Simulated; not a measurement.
# Ionising indium step by step, In to In⁷⁺

Aim: the successive ionisation energies of indium, each ion in the ground configuration that NIST lists, set against the tabulated values. Each value is a difference of total energies (Δ-SCF).

The numbers are computed with a radial shooting solver on a logarithmic mesh, Libxc functionals (scalar-relativistic Kohn-Sham, BLYP, spin-polarised, spherical densities, finite nucleus; open shells are filled with parallel spins first), except any that are marked as measured or tabulated.

**1. The atom as given**

* element: indium (Z = 49)
* charges: 0 to 7
* first configuration: [Kr] 4d10 5s2 5p1
* last configuration: [Kr] 4d6

Outer shells as boxes (Hund's rule):

In
```
[Kr] core
4d [↑↓][↑↓][↑↓][↑↓][↑↓]
5s [↑↓]
5p [↑ ][  ][  ]
```

In⁷⁺
```
[Kr] core
4d [↑↓][↑ ][↑ ][↑ ][↑ ]
```

**2. In, [Kr] 4d10 5s2 5p1**

Input:

```text
Z 49
configuration [Kr] 4d10 5s2 5p1
relativity scalar-relativistic
functional b88,lyp
spin polarised
nucleus finite rms 4.6156 fm
c 137.035999084
```

**3. In⁺, [Kr] 4d10 5s2**

Input:

```text
Z 49
configuration [Kr] 4d10 5s2
relativity scalar-relativistic
functional b88,lyp
spin polarised
nucleus finite rms 4.6156 fm
c 137.035999084
```

**4. In²⁺, [Kr] 4d10 5s1**

Changes since step 3:

```diff
@@ -1,3 +1,3 @@
 Z 49
-configuration [Kr] 4d10 5s2
+configuration [Kr] 4d10 5s1 5p0 6s0
 relativity scalar-relativistic
```

**5. In³⁺, [Kr] 4d10**

Input:

```text
Z 49
configuration [Kr] 4d10
relativity scalar-relativistic
functional b88,lyp
spin polarised
nucleus finite rms 4.6156 fm
c 137.035999084
```

**6. In⁴⁺, [Kr] 4d9**

Changes since step 5:

```diff
@@ -1,3 +1,3 @@
 Z 49
-configuration [Kr] 4d10
+configuration [Kr] 4d9
 relativity scalar-relativistic
```

**7. In⁵⁺, [Kr] 4d8**

Changes since step 6:

```diff
@@ -1,3 +1,3 @@
 Z 49
-configuration [Kr] 4d9
+configuration [Kr] 4d8
 relativity scalar-relativistic
```

**8. In⁶⁺, [Kr] 4d7**

Changes since step 7:

```diff
@@ -1,3 +1,3 @@
 Z 49
-configuration [Kr] 4d8
+configuration [Kr] 4d7
 relativity scalar-relativistic
```

**9. In⁷⁺, [Kr] 4d6**

Changes since step 8:

```diff
@@ -1,3 +1,3 @@
 Z 49
-configuration [Kr] 4d7
+configuration [Kr] 4d6
 relativity scalar-relativistic
```

**Question.** What will these runs give? Wanted: for each run, species; configuration; Δ-SCF; −ε(HOMO); NIST; error.

As calculated:

| species | configuration | Δ-SCF (eV) | −ε(HOMO) (eV) | NIST (eV) | error (%) |
| --- | --- | --- | --- | --- | --- |
| In | [Kr] 4d10 5s2 5p1 | 5.460 | 2.626 | 5.786 (exp.) | -5.6 |
| In⁺ | [Kr] 4d10 5s2 | 19.116 | 14.954 | 18.870 (exp.) | +1.3 |
| In²⁺ | [Kr] 4d10 5s1 | 28.741 | 24.196 | 28.044 (exp.) | +2.5 |
| In³⁺ | [Kr] 4d10 | 56.031 | 47.758 | 55.45 (exp.) | +1.0 |
| In⁴⁺ | [Kr] 4d9 | 73.324 | 64.513 | 69 (semi-emp.) | +5.8 |
| In⁵⁺ | [Kr] 4d8 | 91.607 | 82.326 | 90 (theory) | +1.8 |
| In⁶⁺ | [Kr] 4d7 | 110.77 | 101.07 | 109 (theory) | +1.6 |

What this shows: Reference values: NIST Atomic Spectra Database (exp. measured, semi-emp. semi-empirical, theory a theoretical value adopted there). Per unit of the charge left behind, the cost jumps most at In⁺ ([Kr] 4d10 5s2): from 5.460 to 19.116 eV. There the highest level belongs to another shell. Against the measured or semi-empirical entries the Δ-SCF values err by +1.0 % on average (signed), at worst +5.8 % (In⁴⁺). Minus the highest eigenvalue gives 48 to 91 % of the Δ-SCF value along the ladder. Open shells are spherical and high-spin; term and fine-structure splittings are not resolved. Spin-orbit splitting is averaged out at the scalar-relativistic level.

**Sources of the measured values.**

NIST Atomic Spectra Database reports: ionisation energy of In 5.78636 eV; ionisation energy of In⁺ 18.8704 eV; ionisation energy of In²⁺ 28.0441 eV; ionisation energy of In³⁺ 55.45 ± 0.04 eV.

Timing: 8 timed runs behind this needed 0.2 to 3.7 s of wall time each (median 0.21 s), on one thread (processor not recorded).
